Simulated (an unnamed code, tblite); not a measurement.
**C₂H₁₁B₇ (-2): isomers side by side**

Aim: relax some chosen isomers of C₂H₁₁B₇ (-2), and see how the levels of theory order them.

Program: unnamed code, Gaussian basis. Level of theory: relaxed with PBE-D4/def2-SVPD, singlet. These are calculated values, not measurements.

2 further runs of the same task are left out: 2 set aside as unsound or not needed. Runs told in other sessions of the task aren't counted.

## Step 1: The starting structure

20 atoms, charge -2, spin multiplicity 1.

Atoms are counted from 1 here; the program's logs count them from 0.

Bond lengths: B1–B2 1.635 Å, B1–B3 1.809 Å, B1–B6 1.811 Å, B1–B7 1.633 Å, B1–H10 1.252 Å, B2–B3 1.811 Å, B2–B5 1.631 Å, B2–B6 1.819 Å, B2–C8 1.667 Å, B3–B4 1.798 Å, B3–B5 1.816 Å, B3–B7 1.802 Å, B3–H16 1.252 Å, B4–B5 1.636 Å, B4–B6 1.796 Å, B4–B7 1.638 Å, B4–H17 1.255 Å, B5–B6 1.808 Å and more. Angles: B2–B1–B3 63.2°, B2–B1–B6 63.5°, B2–B1–B7 108.0°, B2–B1–H10 125.8°, B3–B1–B6 79.2°, B3–B1–B7 62.9°, B3–B1–H10 140.3°, B6–B1–B7 62.8°, B6–B1–H10 140.5°, B7–B1–H10 126.1°, B1–B2–B3 63.1°, B1–B2–B5 108.3°, B1–B2–B6 63.0°, B1–B2–C8 124.6°, B3–B2–B5 63.4°, B3–B2–B6 78.9°, B3–B2–C8 141.1°, B5–B2–B6 62.9° and more.

The ion is computed in the gas phase, without counter-ions or solvent.

The isomers as started, chosen beforehand: A: [closo-2-(Et)B7H6]2-; B: [closo-1-(Et)B7H6]2-. The structure above is A.

## Step 2: Relaxing candidate A

File in.yaml:

```yaml
crystal:
  periodic: [false, false, false]
  atoms:
    - {symbol: B, position_ang: [-0.016150, -1.597740, -0.596050]}
    - {symbol: B, position_ang: [-0.167120, -0.207910, 0.252510]}
    - {symbol: B, position_ang: [-0.003200, -0.057430, -1.544500]}
    - {symbol: B, position_ang: [1.785470, 0.114320, -1.494050]}
    - {symbol: B, position_ang: [0.951410, 0.847470, -0.292210]}
    - {symbol: B, position_ang: [1.518230, -0.844000, 0.000810]}
    - {symbol: B, position_ang: [1.190410, -1.400270, -1.678840]}
    - {symbol: C, position_ang: [-1.268020, 0.038200, 1.479870]}
    - {symbol: C, position_ang: [-1.729210, 1.491760, 1.631080]}
    - {symbol: H, position_ang: [-0.709200, -2.629560, -0.442200]}
    - {symbol: H, position_ang: [-0.837010, -0.272760, 2.448300]}
    - {symbol: H, position_ang: [-2.176930, -0.578690, 1.354910]}
    - {symbol: H, position_ang: [-2.430670, 1.652500, 2.474130]}
    - {symbol: H, position_ang: [-0.866520, 2.139000, 1.784830]}
    - {symbol: H, position_ang: [-2.228510, 1.821840, 0.719000]}
    - {symbol: H, position_ang: [-0.822540, 0.370560, -2.388880]}
    - {symbol: H, position_ang: [2.723090, 0.621130, -2.156520]}
    - {symbol: H, position_ang: [1.149660, 2.016300, 0.115900]}
    - {symbol: H, position_ang: [2.341430, -1.274030, 0.840080]}
    - {symbol: H, position_ang: [1.595380, -2.250690, -2.508190]}
basis:
  gaussian: {orbitals: def2-SVPD}
total_charge: -2
hamiltonian: {xc: pbe, dispersion: d4}
scf: {lower_state_search: "off"}
output: {orbitals: {seedname: orbitals}}
relax: {f_tol: 0.02, max_steps: 100}
```

The run is started by

```bash
> dft run in.yaml --threads 4 --pin off --events-out ev --progress --plain --max-ram 4787MiB
```

Output, shortened:

```text
Functional definition: PBE
  name "PBE"
  cite "Perdew, Burke & Ernzerhof, Phys. Rev. Lett. 77, 3865 (1996) doi:10.1103/PhysRevLett.77.3865"
  parent pbe
[...]
2155 factors; their error is unknown
[...]
mean field -6972.34615603 eV, -256.2289952080 hartree, gradient 8.1e-6 eV, S^2 0.000000; 0 other end points of the search recorded, 0 dependent functions left out
[...]
reference -6972.34623813 eV, -256.2289982252 hartree; 30, 30 occupied and 238, 238 virtual orbitals, 2155 factors
relax step   1: F+E_penalty+E_count = -6973.02864347 eV  Δ(F+E_penalty+E_count) = +0.000e0 eV  max|allowed force component| = 1.396e0 eV/Å  Δτ_max = 0.0000 Å  (20 SCF iters, accepted)
[...]
relax step   4: F+E_penalty+E_count = -6973.17241505 eV  Δ(F+E_penalty+E_count) = -4.890e-4 eV  max|allowed force component| = 2.012e-2 eV/Å  Δτ_max = 0.0063 Å  (22 SCF iters, accepted)
[...]
relax step   5: F+E_penalty+E_count = -6973.17250576 eV  Δ(F+E_penalty+E_count) = -9.071e-5 eV  max|allowed force component| = 8.516e-3 eV/Å  Δτ_max = 0.0124 Å  (21 SCF iters, accepted)
Total energy: -6973.17258881 eV, -256.2593660527 hartree
Atom 0 at    -0.031693    -1.618940    -0.600221 Å, force     0.008516    -0.002757     0.001363 eV/Å
Atom 1 at    -0.189318    -0.210670     0.277337 Å, force    -0.006488    -0.002984    -0.000097 eV/Å
Atom 2 at    -0.013300    -0.051661    -1.541341 Å, force    -0.001121    -0.003370     0.003421 eV/Å
[...]
Atom 5 at     1.510335    -0.851164     0.012833 Å, force     0.004277     0.001472    -0.001004 eV/Å
Atom 6 at     1.201138    -1.419350    -1.702015 Å, force    -0.002247     0.002976     0.000139 eV/Å
Atom 7 at    -1.253474     0.042479     1.472574 Å, force    -0.003919     0.004126    -0.004424 eV/Å
Atom 8 at    -1.732273     1.495699     1.626417 Å, force     0.000639    -0.000911     0.002746 eV/Å
Atom 9 at    -0.734056    -2.617538    -0.427853 Å, force    -0.002911     0.002473    -0.002451 eV/Å
Atom 10 at    -0.779084    -0.281254     2.430159 Å, force    -0.000162     0.001077     0.005094 eV/Å
Atom 11 at    -2.144752    -0.620438     1.351465 Å, force     0.000411    -0.001449    -0.000262 eV/Å
Atom 12 at    -2.449085     1.647175     2.472265 Å, force    -0.001668     0.000623     0.002057 eV/Å
Atom 13 at    -0.866334     2.172683     1.777914 Å, force     0.000492     0.000790    -0.002419 eV/Å
Atom 14 at    -2.231894     1.838394     0.694982 Å, force    -0.000254    -0.001887    -0.001019 eV/Å
Atom 15 at    -0.826108     0.377886    -2.369417 Å, force     0.002873    -0.000828    -0.000517 eV/Å
Atom 16 at     2.729551     0.628205    -2.152603 Å, force    -0.000455    -0.001430     0.000062 eV/Å
Atom 17 at     1.134248     2.010791     0.132360 Å, force    -0.000104     0.002392     0.000149 eV/Å
Atom 18 at     2.314510    -1.276260     0.852142 Å, force     0.000243    -0.001601    -0.001134 eV/Å
Atom 19 at     1.596965    -2.253478    -2.517156 Å, force    -0.001719     0.002285    -0.001141 eV/Å
Dipole moment:    -1.006269     0.554570     1.069889 e Å
Checks for a lower state left out: stability, starts, cluster_reference, orbital_swaps, neighbouring_geometries, increment
```

It took 17 s on 4 threads of Arm Neoverse V2, shared host.

Step by step:

```
step  energy from step 1 (eV)  largest force component (eV/Å)
   1                   0.0000                          1.3958
   2                  -0.1189                          0.5502
   3                  -0.1433                          0.0605
   4                  -0.1438                          0.0201
   5                  -0.1439                          0.0085
```

Distances of close pairs at the start and the end, largest changes first:

```
 bond  before (Å)  after (Å)  change (Å)
B2–C8       1.667      1.620      -0.047
B2–B5       1.631      1.667      +0.035
B4–B6       1.796      1.831      +0.035
B3–B4       1.798      1.832      +0.034
B3–B7       1.802      1.836      +0.034
B6–B7       1.799      1.833      +0.033
B4–B5       1.636      1.669      +0.033
B1–B7       1.633      1.665      +0.032
```

## Step 3: Relaxing candidate B

File in.yaml:

```yaml
crystal:
  periodic: [false, false, false]
  atoms:
    - {symbol: B, position_ang: [-0.062060, -1.765900, 0.704770]}
    - {symbol: B, position_ang: [-0.214340, -0.389280, 1.575400]}
    - {symbol: B, position_ang: [-0.060180, -0.211590, -0.214960]}
    - {symbol: B, position_ang: [1.738350, -0.034270, -0.175400]}
    - {symbol: B, position_ang: [0.901820, 0.678490, 1.034920]}
    - {symbol: B, position_ang: [1.460510, -1.013700, 1.314030]}
    - {symbol: B, position_ang: [1.141980, -1.544430, -0.381690]}
    - {symbol: C, position_ang: [-1.159220, 0.372720, -1.317160]}
    - {symbol: C, position_ang: [-1.605830, 1.803660, -1.007990]}
    - {symbol: H, position_ang: [-0.747230, -2.805940, 0.844040]}
    - {symbol: H, position_ang: [-1.033750, -0.190500, 2.504160]}
    - {symbol: H, position_ang: [-2.066180, -0.255690, -1.360630]}
    - {symbol: H, position_ang: [-0.751350, 0.366700, -2.343340]}
    - {symbol: H, position_ang: [-2.339800, 2.207880, -1.732670]}
    - {symbol: H, position_ang: [-2.055530, 1.841880, -0.016530]}
    - {symbol: H, position_ang: [-0.740520, 2.465090, -1.001200]}
    - {symbol: H, position_ang: [2.677600, 0.479710, -0.829410]}
    - {symbol: H, position_ang: [1.086940, 1.838240, 1.475560]}
    - {symbol: H, position_ang: [2.288370, -1.453980, 2.146220]}
    - {symbol: H, position_ang: [1.540420, -2.389090, -1.218120]}
basis:
  gaussian: {orbitals: def2-SVPD}
total_charge: -2
hamiltonian: {xc: pbe, dispersion: d4}
scf: {lower_state_search: "off"}
output: {orbitals: {seedname: orbitals}}
relax: {f_tol: 0.02, max_steps: 100}
```

The command is unchanged.

Output:

```text
Functional definition: PBE
  name "PBE"
  cite "Perdew, Burke & Ernzerhof, Phys. Rev. Lett. 77, 3865 (1996) doi:10.1103/PhysRevLett.77.3865"
  parent pbe
  parameter kappa = 0.804
  parameter beta = 0.06672455060314922
  exchange = pbe_x(kappa = kappa, mu = beta*pi^2/3)
  correlation = pbe_c(beta = beta)
these checks for a lower state are left out or cut short: stability, starts, cluster_reference, orbital_swaps, neighbouring_geometries, increment
2155 factors; their error is unknown
mean field evaluation 1: about -6962.5214 eV, gradient 5.5e1 eV
mean field evaluation 2: about -6802.5957 eV, gradient 2.0e2 eV
mean field evaluation 4: about -6971.7789 eV, gradient 1.6e1 eV
mean field evaluation 8: about -6972.4049 eV, gradient 9.1e-2 eV
mean field evaluation 16: about -6972.3378 eV, gradient 1.1e-4 eV
mean field -6972.33776794 eV, -256.2286869516 hartree, gradient 4.6e-6 eV, S^2 0.000000; 0 other end points of the search recorded, 0 dependent functions left out
the calculation of the forces begins
reference -6972.33784860 eV, -256.2286899157 hartree; 30, 30 occupied and 238, 238 virtual orbitals, 2155 factors
relax step   1: F+E_penalty+E_count = -6973.03678572 eV  Δ(F+E_penalty+E_count) = +0.000e0 eV  max|allowed force component| = 1.297e0 eV/Å  Δτ_max = 0.0000 Å  (20 SCF iters, accepted)
these checks for a lower state are left out or cut short: stability, starts, cluster_reference, orbital_swaps, neighbouring_geometries, increment
2155 factors; their error is unknown
mean field -6972.45117177 eV, -256.2328544653 hartree, gradient 2.2e-6 eV, S^2 0.000000; 0 other end points of the search recorded, 0 dependent functions left out
the calculation of the forces begins
reference -6972.45125307 eV, -256.2328574532 hartree; 30, 30 occupied and 238, 238 virtual orbitals, 2155 factors
relax step   2: F+E_penalty+E_count = -6973.15141629 eV  Δ(F+E_penalty+E_count) = -1.146e-1 eV  max|allowed force component| = 5.347e-1 eV/Å  Δτ_max = 0.0555 Å  (20 SCF iters, accepted)
these checks for a lower state are left out or cut short: stability, starts, cluster_reference, orbital_swaps, neighbouring_geometries, increment
2155 factors; their error is unknown
mean field evaluation 32: about -6972.5429 eV, gradient 2.5e-2 eV
mean field -6972.47598266 eV, -256.2337662487 hartree, gradient 1.8e-6 eV, S^2 0.000000; 0 other end points of the search recorded, 0 dependent functions left out
the calculation of the forces begins
reference -6972.47606445 eV, -256.2337692546 hartree; 30, 30 occupied and 238, 238 virtual orbitals, 2155 factors
relax step   3: F+E_penalty+E_count = -6973.17504277 eV  Δ(F+E_penalty+E_count) = -2.363e-2 eV  max|allowed force component| = 4.449e-2 eV/Å  Δτ_max = 0.0122 Å  (21 SCF iters, accepted)
these checks for a lower state are left out or cut short: stability, starts, cluster_reference, orbital_swaps, neighbouring_geometries, increment
2155 factors; their error is unknown
mean field -6972.47670054 eV, -256.2337926304 hartree, gradient 1.7e-6 eV, S^2 0.000000; 0 other end points of the search recorded, 0 dependent functions left out
the calculation of the forces begins
reference -6972.47678225 eV, -256.2337956332 hartree; 30, 30 occupied and 238, 238 virtual orbitals, 2155 factors
relax step   4: F+E_penalty+E_count = -6973.17544483 eV  Δ(F+E_penalty+E_count) = -4.021e-4 eV  max|allowed force component| = 1.487e-2 eV/Å  Δτ_max = 0.0051 Å  (22 SCF iters, accepted)
Total energy: -6973.17552654 eV, -256.2594740121 hartree
Atom 0 at    -0.081337    -1.787147     0.704155 Å, force     0.001872     0.006075     0.001320 eV/Å
Atom 1 at    -0.237580    -0.380526     1.586925 Å, force     0.003477     0.001959    -0.005470 eV/Å
Atom 2 at    -0.068464    -0.212416    -0.232031 Å, force    -0.008201     0.001540    -0.014871 eV/Å
Atom 3 at     1.756371    -0.026572    -0.197951 Å, force    -0.003197    -0.003818     0.003204 eV/Å
Atom 4 at     0.901165     0.706693     1.031877 Å, force     0.000975    -0.004718    -0.004186 eV/Å
Atom 5 at     1.460149    -1.012407     1.315587 Å, force     0.003827    -0.001447     0.007571 eV/Å
Atom 6 at     1.149044    -1.567641    -0.401623 Å, force    -0.002190     0.002206     0.005623 eV/Å
Atom 7 at    -1.143368     0.369863    -1.305002 Å, force     0.006613     0.000919     0.007589 eV/Å
Atom 8 at    -1.603157     1.802407    -0.993794 Å, force     0.000915    -0.002297     0.003441 eV/Å
Atom 9 at    -0.764991    -2.803667     0.835064 Å, force     0.000619     0.000157    -0.000300 eV/Å
Atom 10 at    -1.051078    -0.175917     2.489192 Å, force     0.000418    -0.000057    -0.000690 eV/Å
Atom 11 at    -2.035776    -0.298603    -1.342314 Å, force    -0.001177    -0.000508    -0.003580 eV/Å
Atom 12 at    -0.704086     0.342665    -2.330225 Å, force    -0.001686     0.001663    -0.002388 eV/Å
Atom 13 at    -2.342363     2.211443    -1.727435 Å, force     0.000375    -0.001536     0.001292 eV/Å
Atom 14 at    -2.059539     1.846467     0.017404 Å, force    -0.000694     0.000374    -0.000418 eV/Å
Atom 15 at    -0.729359     2.487074    -0.966306 Å, force    -0.002604     0.000591     0.001598 eV/Å
Atom 16 at     2.670419     0.482055    -0.848667 Å, force     0.000173    -0.000402     0.000245 eV/Å
Atom 17 at     1.072158     1.851598     1.452052 Å, force    -0.000010    -0.000693    -0.000110 eV/Å
Atom 18 at     2.274375    -1.439776     2.140070 Å, force    -0.000101    -0.000116    -0.000206 eV/Å
Atom 19 at     1.537418    -2.395594    -1.226979 Å, force     0.000597     0.000108     0.000335 eV/Å
Dipole moment:    -0.968869     0.779616    -0.803538 e Å
Checks for a lower state left out: stability, starts, cluster_reference, orbital_swaps, neighbouring_geometries, increment
```

Wall time 14 s (4 threads of Arm Neoverse V2, shared host).

The steps of the relaxation:

```
step  energy from step 1 (eV)  largest force component (eV/Å)
   1                   0.0000                          1.2971
   2                  -0.1146                          0.5347
   3                  -0.1383                          0.0445
   4                  -0.1387                          0.0149
```

Distances of close pairs at the start and the end, largest changes first:

```
 bond  before (Å)  after (Å)  change (Å)
B3–C8       1.663      1.627      -0.036
B4–B5       1.635      1.668      +0.033
B2–B5       1.636      1.669      +0.033
B4–B7       1.637      1.669      +0.032
B1–B2       1.636      1.668      +0.032
B1–B7       1.637      1.669      +0.032
B2–B3       1.806      1.835      +0.029
B3–B5       1.811      1.839      +0.028
```

## Step 4: The relaxed candidates

```
candidate  point group                                             bonds (count, mean Å)  energy above the lowest (eV)
        A           C1  B–B 15, 1.78; B–C 1, 1.62; C–C 1, 1.54; B–H 6, 1.23; C–H 5, 1.11                         0.003
        B           C1  B–B 15, 1.78; B–C 1, 1.63; C–C 1, 1.54; B–H 6, 1.23; C–H 5, 1.11                         0.000
```

## Step 5: Candidate A, GFN1-xTB

Tight binding, by tblite at 300 K electronic temperature and without a spin-polarisation term:

```python
tblite.interface.Calculator('GFN1-xTB', numbers, positions, charge=-2, uhf=0).singlepoint()
```

Energy -551.8996 eV, HOMO -0.38 eV, LUMO 3.71 eV.

## Step 6: Candidate A, GFN2-xTB

Tight binding, by tblite at 300 K electronic temperature and without a spin-polarisation term:

```python
tblite.interface.Calculator('GFN2-xTB', numbers, positions, charge=-2, uhf=0).singlepoint()
```

Energy -507.1329 eV, HOMO 2.11 eV, LUMO 8.16 eV.

## Step 7: Candidate A, PBE0-D4/def2-TZVPD

start.molden holds the orbitals of an earlier run on this state, given as this run's starting guess.

File in.yaml:

```yaml
crystal:
  periodic: [false, false, false]
  atoms:
    - {symbol: B, position_ang: [-0.031693, -1.618940, -0.600221]}
    - {symbol: B, position_ang: [-0.189318, -0.210670, 0.277337]}
    - {symbol: B, position_ang: [-0.013300, -0.051661, -1.541341]}
    - {symbol: B, position_ang: [1.810179, 0.122592, -1.507944]}
    - {symbol: B, position_ang: [0.954446, 0.864851, -0.281918]}
    - {symbol: B, position_ang: [1.510335, -0.851164, 0.012833]}
    - {symbol: B, position_ang: [1.201138, -1.419350, -1.702015]}
    - {symbol: C, position_ang: [-1.253474, 0.042479, 1.472574]}
    - {symbol: C, position_ang: [-1.732273, 1.495699, 1.626417]}
    - {symbol: H, position_ang: [-0.734056, -2.617538, -0.427853]}
    - {symbol: H, position_ang: [-0.779084, -0.281254, 2.430159]}
    - {symbol: H, position_ang: [-2.144752, -0.620438, 1.351465]}
    - {symbol: H, position_ang: [-2.449085, 1.647175, 2.472265]}
    - {symbol: H, position_ang: [-0.866334, 2.172683, 1.777914]}
    - {symbol: H, position_ang: [-2.231894, 1.838394, 0.694982]}
    - {symbol: H, position_ang: [-0.826108, 0.377886, -2.369417]}
    - {symbol: H, position_ang: [2.729551, 0.628205, -2.152603]}
    - {symbol: H, position_ang: [1.134248, 2.010791, 0.132360]}
    - {symbol: H, position_ang: [2.314510, -1.276260, 0.852142]}
    - {symbol: H, position_ang: [1.596965, -2.253478, -2.517156]}
basis:
  gaussian: {orbitals: def2-TZVPD, initial_orbitals: start.molden}
total_charge: -2
hamiltonian: {xc: pbe0, dispersion: d4}
scf: {omitted_lower_state_checks: [starts]}
output: {orbitals: {seedname: orbitals}}
```

Launched as before.

Output:

```text
Functional definition: PBE0
  name "PBE0"
  cite "Adamo & Barone, J. Chem. Phys. 110, 6158 (1999) doi:10.1063/1.478522"
  cite "Perdew, Burke & Ernzerhof, Phys. Rev. Lett. 77, 3865 (1996) doi:10.1103/PhysRevLett.77.3865"
  parent pbe
  parameter a = 0.25
  parameter kappa = 0.804
  parameter beta = 0.06672455060314922
  exchange = (1 - a)*pbe_x(kappa = kappa, mu = beta*pi^2/3) + a*exact_x
  correlation = pbe_c(beta = beta)
these checks for a lower state are left out or cut short: starts
2064 factors; their error is unknown
mean field evaluation 1: about -6797.8913 eV, gradient 3.0e2 eV
mean field evaluation 2: about -6881.9584 eV, gradient 1.1e2 eV
mean field evaluation 4: about -6975.9842 eV, gradient 2.8e1 eV
mean field evaluation 8: about -6981.0268 eV, gradient 6.9e-4 eV
mean field -6981.02684587 eV, -256.5480046757 hartree, gradient 9.5e-6 eV, S^2 0.000000; 0 other end points of the search recorded, 0 dependent functions left out
reference -6981.02691287 eV, -256.5480071381 hartree; 30, 30 occupied and 402, 402 virtual orbitals, 2064 factors
Total energy: -6981.60760096 eV, -256.5693470317 hartree
Checks for a lower state left out: starts
```

It took 15 s on 4 threads of Arm Neoverse V2, shared host; peak memory 1.4 GiB.

Report: HOMO 2.47 eV, LUMO 5.78 eV. Doubts: highest occupied level lies above zero.

## Step 8: Candidate A, PBE-D4/def2-TZVPD

Changes to in.yaml since step 7:

```diff
@@ -26,4 +26,4 @@
 total_charge: -2
-hamiltonian: {xc: pbe0, dispersion: d4}
+hamiltonian: {xc: pbe, dispersion: d4}
 scf: {omitted_lower_state_checks: [starts]}
-output: {orbitals: {seedname: orbitals}}
+output: {forces: true, orbitals: {seedname: orbitals}}
```

Same command.

Output, shortened:

```text
Functional definition: PBE
  name "PBE"
  cite "Perdew, Burke & Ernzerhof, Phys. Rev. Lett. 77, 3865 (1996) doi:10.1103/PhysRevLett.77.3865"
  parent pbe
[...]
2064 factors; their error is unknown
[...]
mean field -6979.23374016 eV, -256.4821092565 hartree, gradient 1.9e-5 eV, S^2 0.000000; 0 other end points of the search recorded, 0 dependent functions left out
[...]
reference -6979.23382176 eV, -256.4821122550 hartree; 30, 30 occupied and 402, 402 virtual orbitals, 2064 factors
Total energy: -6979.91539138 eV, -256.5071594768 hartree
Atom 0 at    -0.031693    -1.618940    -0.600221 Å, force     0.024126     0.030718    -0.003434 eV/Å
Atom 1 at    -0.189318    -0.210670     0.277337 Å, force     0.062811    -0.016650    -0.083537 eV/Å
Atom 2 at    -0.013300    -0.051661    -1.541341 Å, force    -0.066197     0.026667    -0.085710 eV/Å
[...]
Atom 11 at    -2.144752    -0.620438     1.351465 Å, force     0.151242     0.123640     0.019407 eV/Å
Atom 12 at    -2.449085     1.647175     2.472265 Å, force     0.114327    -0.022303    -0.137977 eV/Å
Atom 13 at    -0.866334     2.172683     1.777914 Å, force    -0.170616    -0.132242    -0.035881 eV/Å
Atom 14 at    -2.231894     1.838394     0.694982 Å, force     0.093470    -0.064571     0.186735 eV/Å
Atom 15 at    -0.826108     0.377886    -2.369417 Å, force     0.138930    -0.073059     0.139486 eV/Å
Atom 16 at     2.729551     0.628205    -2.152603 Å, force    -0.153605    -0.083511     0.106543 eV/Å
Atom 17 at     1.134248     2.010791     0.132360 Å, force    -0.023637    -0.186391    -0.071687 eV/Å
Atom 18 at     2.314510    -1.276260     0.852142 Å, force    -0.137308     0.071204    -0.139543 eV/Å
Atom 19 at     1.596965    -2.253478    -2.517156 Å, force    -0.065690     0.139902     0.132934 eV/Å
Dipole moment:    -0.978440     0.549442     1.046224 e Å
Checks for a lower state left out: starts
```

It took 9.5 s on 4 threads of Arm Neoverse V2, shared host; peak memory 0.73 GiB.

HOMO 3.44 eV, LUMO 5.30 eV. Doubts: highest occupied level lies above zero.

(Part 1 of 2 ends here.)
